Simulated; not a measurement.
# CaO: a listed cell, distorted in several ways, part 2 of 2

A set of self-consistent runs on CaO under further strains and shifts, swapped elements, distortions that keep the symmetry, to map its energy surface near the listed cell.

DFT PBEsol, scalar-relativistic, plane waves, PAW. The steps go on from the part before.

### 6 Changing settings: preconditioner kerker_dos, accuracy medium, ecutwfc left out

Contents of input.yaml:

```yaml
crystal:
  lattice:
    - [4.4188905199, 0.0, 0.0]
    - [-2.2094452599, 3.8268714468, 0.0]
    - [0.0, 0.0, 5.1337824952]
  atoms:
    - { symbol: Ca, position: [0.33333333, 0.66666667, 0.75] }
    - { symbol: Ca, position: [0.66666667, 0.33333333, 0.25] }
    - { symbol: Se, position: [0.33333333, 0.66666667, 0.25] }
    - { symbol: Se, position: [0.66666667, 0.33333333, 0.75] }
kpoints:
  mp_grid: { grid: [9, 9, 6] }
hamiltonian:
  xc: pbesol
scf:
  occupations: { method: gaussian, width: 0.02 }
  mixing: { preconditioner: kerker_dos }
output:
  forces: true
  eigenvalues: true
  stress: true
accuracy: medium
```

Started as:

```console
dft run input.yaml --threads 1 --pin off --max-ram 1331MiB --backend cpu --events-out ev --progress --plain --runs-dir out
```

Standard output, cut to the lines that bear on the results:

```text
Warning: RAYON_NUM_THREADS=1 ignored (pool sized by the plan → 1); use --threads N
[...]
Pseudopotentials: kind: paw
Pseudopotential: Ca, paw, valence charge 10, recommended cutoff 420 eV (normal), Ca.paw
Pseudopotential: Se, paw, valence charge 16, recommended cutoff 420 eV (normal), Se.paw
Functional definition: PBEsol
[...]
Crystal: 4 atoms, lattice volume = 86.815 Å³
Basis set: ecut = 420 eV, 1703 PW (Γ), exchange–correlation on 60×60×72 points (8 copies of the dense FFT grid, shifted against one another)
Bands: 32, of which v1, the nominal top of the filled ones, is band 26 counted from 1 (25 counted from 0)
Symmetry: 24 space group operations
Space group: P63/mmc (ITA 194), of the structure as read, at distance tolerance 4.4e-5 Å
k-points: 48 of 486
[...]
SCF iter   1: F=—  HF=-14440.940087 eV  |F-HF|=—  |Δ(HF+E_count)|=         —  Δρ=3.50e-3  dr2=1.64e-2  ethr=1.77e-3  ⟨swp⟩=7.9  Hψ=7460  notcnv=0  defer=1
[...]
SCF iter   6: F=-14440.935801 eV  HF=-14440.935801 eV  |F-HF|=9.86e-9  |Δ(HF+E_count)|=   1.09e-7  Δρ=3.73e-6  dr2=5.76e-9  ethr=1.92e-10  ⟨swp⟩=6.8  Hψ=6537  notcnv=0
[...]
SCF converged after 6 iterations
Free energy (F): -14440.935801 eV
[...]
E sigma→0 (E₀):  -14440.935801 eV
Fermi energy:    10.039514 eV
[...]
--- Forces (eV/Å), atoms counted from 1 ---
  atom   1  Ca     0.00000000    -0.00000000     0.00000000
  atom   2  Ca     0.00000000     0.00000000     0.00000000
  atom   3  Se    -0.00000000    -0.00000000     0.00000000
  atom   4  Se     0.00000000     0.00000000     0.00000000
[...]
--- Stress (GPa, compression-positive) ---
       26.240544       0.000000       0.000000
        0.000000      26.240544       0.000000
        0.000000       0.000000      35.512273
  P = ⅓ Tr σ = 29.3311 GPa (293.311 kbar)
--- Band table (eV; the first three rows and the last of 48) ---
[...]
```

Run time: 13 s. Hardware: 1 thread of an x86-64 CPU, shared host; peak memory 0.42 GiB.

| run | ending | energy change | pressure (GPa) | gap (eV) | force (eV/Å) | cycles | time |
| --- | --- | --- | --- | --- | --- | --- | --- |
| step 5 | converged | 0 | 29.3 | 1.02 | 0.00 | 6 | 16 s |
| variant | converged | 0.0 meV/atom | 29.3 | 1.02 | 0.00 | 6 | 13 s |

Energy and cycle count are those of the reference, so the change (mixing) left the result and the number of cycles as they were.

### 7 A change within a subgroup

The change: strain xx, yy, zz, yz, xz, xy = +5.8, +1.2, +5.0, -0.4, -0.7, +4.0 %; atoms moved by 0.10 Å root mean square, at most 0.11 Å.

Contents of input.yaml:

```yaml
crystal:
  lattice:
    - [4.2254265707, 0.159679033, -0.0288619852]
    - [-1.9744271863, 3.4198013627, 1.46668e-05]
    - [-0.0345943933, -0.0199527828, 5.0247518881]
  atoms:
    - { symbol: Ca, position: [0.328880481, 0.6644402455, 0.7720515043] }
    - { symbol: Ca, position: [0.671119519, 0.3355597545, 0.2279484957] }
    - { symbol: O, position: [0.3080538614, 0.6540269357, 0.2565829965] }
    - { symbol: O, position: [0.6919461386, 0.3459730643, 0.7434170035] }
basis:
  ecutwfc: 420
kpoints:
  mp_grid: { grid: [9, 9, 6] }
hamiltonian:
  xc: pbesol
scf:
  occupations: { method: gaussian, width: 0.02 }
output:
  forces: true
  stress: true
  eigenvalues: true
```

Started as:

```console
dft run input.yaml --threads 1 --pin off --max-ram 1331MiB --backend cpu --events-out ev --progress --plain --runs-dir out
```

Standard output, cut to the lines that bear on the results:

```text
Warning: 2 symmetry operations that the atoms keep within the bar at which the run's group was sought (crystal.symmetry.tolerance 1.0e-5, or twice it) were not taken beside the 2 unitary ones that the detection took (of a slab, those that keep its plane). If the more symmetric cell is [...]
Warning: RAYON_NUM_THREADS=1 ignored (pool sized by the plan → 1); use --threads N
[...]
Pseudopotentials: kind: paw
Pseudopotential: Ca, paw, valence charge 10, recommended cutoff 420 eV (normal), Ca.paw
Pseudopotential: O, paw, valence charge 6, recommended cutoff 420 eV (normal), O.paw
Functional definition: PBEsol
[...]
Crystal: 4 atoms, lattice volume = 74.188 Å³
Basis set: ecut = 420 eV, 1453 PW (Γ), exchange–correlation on 60×54×72 points (8 copies of the dense FFT grid, shifted against one another)
Bands: 20, of which v1, the nominal top of the filled ones, is band 16 counted from 1 (15 counted from 0)
Symmetry: 2 space group operations
Space group: P-1 (ITA 2), of the structure as read, at distance tolerance 4.2e-5 Å
k-points: 244 of 486
[...]
SCF iter   1: F=—  HF=-4715.313845 eV  |F-HF|=—  |Δ(HF+E_count)|=         —  Δρ=1.25e-2  dr2=1.08e-1  ethr=1.77e-3  ⟨swp⟩=7.9  Hψ=28393  notcnv=0
[...]
SCF iter   7: F=-4715.288276 eV  HF=-4715.288276 eV  |F-HF|=7.80e-9  |Δ(HF+E_count)|=   3.23e-7  Δρ=5.67e-6  dr2=2.24e-8  ethr=3.13e-10  ⟨swp⟩=5.3  Hψ=22520  notcnv=0
[...]
SCF converged after 7 iterations
Free energy (F): -4715.288276 eV
[...]
E sigma→0 (E₀):  -4715.288276 eV
Fermi energy:    5.968720 eV
[...]
--- Forces (eV/Å), atoms counted from 1 ---
  atom   1  Ca    -0.05330936    -0.03077349    -1.05154413
  atom   2  Ca     0.05330936     0.03077349     1.05154413
  atom   3  O      0.28840914     0.16651220    -0.59643399
  atom   4  O     -0.28840914    -0.16651220     0.59643399
[...]
--- Stress (GPa, compression-positive) ---
      -10.278073      -1.830695       1.327169
       -1.830695      -8.164168       0.765833
        1.327169       0.765833     -11.125367
  P = ⅓ Tr σ = -9.8559 GPa (-98.559 kbar)
--- Band table (eV; the first three rows and the last of 244) ---
  k-point 0: bands = ["-33.3320", "-33.2440", "-14.6374", "-14.4912", "-14.4488", "-14.3450", "-14.3087", "-14.2443", "-10.4380", "-10.2331", "3.5101", "3.5585", "3.7430", "3.7447", "3.7628", "4.6438", "7.2937", "10.2947", "10.5362", "11.3743"]
[...]
```

Run time: 36 s. Hardware: 1 thread of an x86-64 CPU, shared host; peak memory 0.54 GiB.

### 8 A change within the space group

The change: strain xx, yy, zz, yz, xz, xy = +3.2, +3.2, +4.7, +0.0, +0.0, +0.0 %.

Contents of input.yaml:

```yaml
crystal:
  lattice:
    - [4.1214356005, 0.0, 0.0]
    - [-2.0607178002, 3.5692679301, 0.0]
    - [0.0, 0.0, 5.0117849717]
  atoms:
    - { symbol: Ca, position: [0.33333333, 0.66666667, 0.75] }
    - { symbol: Ca, position: [0.66666667, 0.33333333, 0.25] }
    - { symbol: O, position: [0.33333333, 0.66666667, 0.25] }
    - { symbol: O, position: [0.66666667, 0.33333333, 0.75] }
basis:
  ecutwfc: 420
kpoints:
  mp_grid: { grid: [9, 9, 6] }
hamiltonian:
  xc: pbesol
scf:
  occupations: { method: gaussian, width: 0.02 }
output:
  forces: true
  stress: true
  eigenvalues: true
```

Started as:

```console
dft run input.yaml --threads 1 --pin off --max-ram 1331MiB --backend cpu --events-out ev --progress --plain --runs-dir out
```

Standard output, cut to the lines that bear on the results:

```text
Warning: RAYON_NUM_THREADS=1 ignored (pool sized by the plan → 1); use --threads N
[...]
Pseudopotentials: kind: paw
Pseudopotential: Ca, paw, valence charge 10, recommended cutoff 420 eV (normal), Ca.paw
Pseudopotential: O, paw, valence charge 6, recommended cutoff 420 eV (normal), O.paw
Functional definition: PBEsol
[...]
Crystal: 4 atoms, lattice volume = 73.726 Å³
Basis set: ecut = 420 eV, 1433 PW (Γ), exchange–correlation on 60×60×72 points (8 copies of the dense FFT grid, shifted against one another)
Bands: 20, of which v1, the nominal top of the filled ones, is band 16 counted from 1 (15 counted from 0)
Symmetry: 24 space group operations
Space group: P63/mmc (ITA 194), of the structure as read, at distance tolerance 4.2e-5 Å
k-points: 48 of 486
[...]
SCF iter   1: F=—  HF=-4715.555114 eV  |F-HF|=—  |Δ(HF+E_count)|=         —  Δρ=1.33e-2  dr2=1.22e-1  ethr=1.77e-3  ⟨swp⟩=7.2  Hψ=5326  notcnv=0
[...]
SCF iter   7: F=-4715.526911 eV  HF=-4715.526911 eV  |F-HF|=1.59e-8  |Δ(HF+E_count)|=   1.97e-7  Δρ=6.41e-6  dr2=3.18e-8  ethr=3.13e-10  ⟨swp⟩=5.1  Hψ=4034  notcnv=0
[...]
SCF converged after 7 iterations
Free energy (F): -4715.526911 eV
[...]
E sigma→0 (E₀):  -4715.526911 eV
Fermi energy:    6.054848 eV
[...]
--- Forces (eV/Å), atoms counted from 1 ---
  atom   1  Ca     0.00000000     0.00000000     0.00000000
  atom   2  Ca    -0.00000000    -0.00000000     0.00000000
  atom   3  O      0.00000000     0.00000000     0.00000000
  atom   4  O     -0.00000000    -0.00000000     0.00000000
[...]
--- Stress (GPa, compression-positive) ---
       -8.961919      -0.000000      -0.000000
       -0.000000      -8.961919       0.000000
       -0.000000       0.000000     -10.783913
  P = ⅓ Tr σ = -9.5693 GPa (-95.693 kbar)
--- Band table (eV; the first three rows and the last of 48) ---
  k-point 0: bands = ["-33.1818", "-33.1020", "-14.4936", "-14.3212", "-14.3212", "-14.1880", "-14.1880", "-14.0927", "-10.4159", "-10.2296", "3.5444", "3.6453", "3.6453", "3.7490", "3.7490", "4.7095", "7.4002", "10.5716", "10.5716", "11.7443"]
[...]
```

It took 7.2 s on 1 thread of an x86-64 CPU, shared host; peak memory 0.37 GiB.

### 9 Summary of results

This closing draws on all 2 parts.

| step | case | energy (meV/atom) | pressure (GPa) | largest force (eV/Å) | gap on the mesh (eV) |
| --- | --- | --- | --- | --- | --- |
| 3 | one element swapped, cell strained: Ca → Ba | n/a | 4.1 | 0.00 | 1.59 |
| 5 | one element swapped, cell strained: O → Se | n/a | 29.3 | 0.00 | 1.02 |
| 7 | a change within a subgroup | +0.0 | -9.9 | 1.05 | 2.65 |
| 8 | a change within the space group | -59.7 | -9.6 | 0.00 | 2.69 |

Energies are counted from step 7, with the smearing taken to zero. Other atoms or functionals have another zero of energy (n/a). 

Among the distorted cells of the listed formula and level the largest force, 1.05 eV/Å, comes in step 7, shared by 2 atoms. Among the distorted cells of the listed formula and level the gap runs from 2.65 eV to 2.69 eV.

The gaps are Kohn-Sham values of a semilocal functional, not quasiparticle or optical gaps. Such gaps usually fall short of the measured ones.
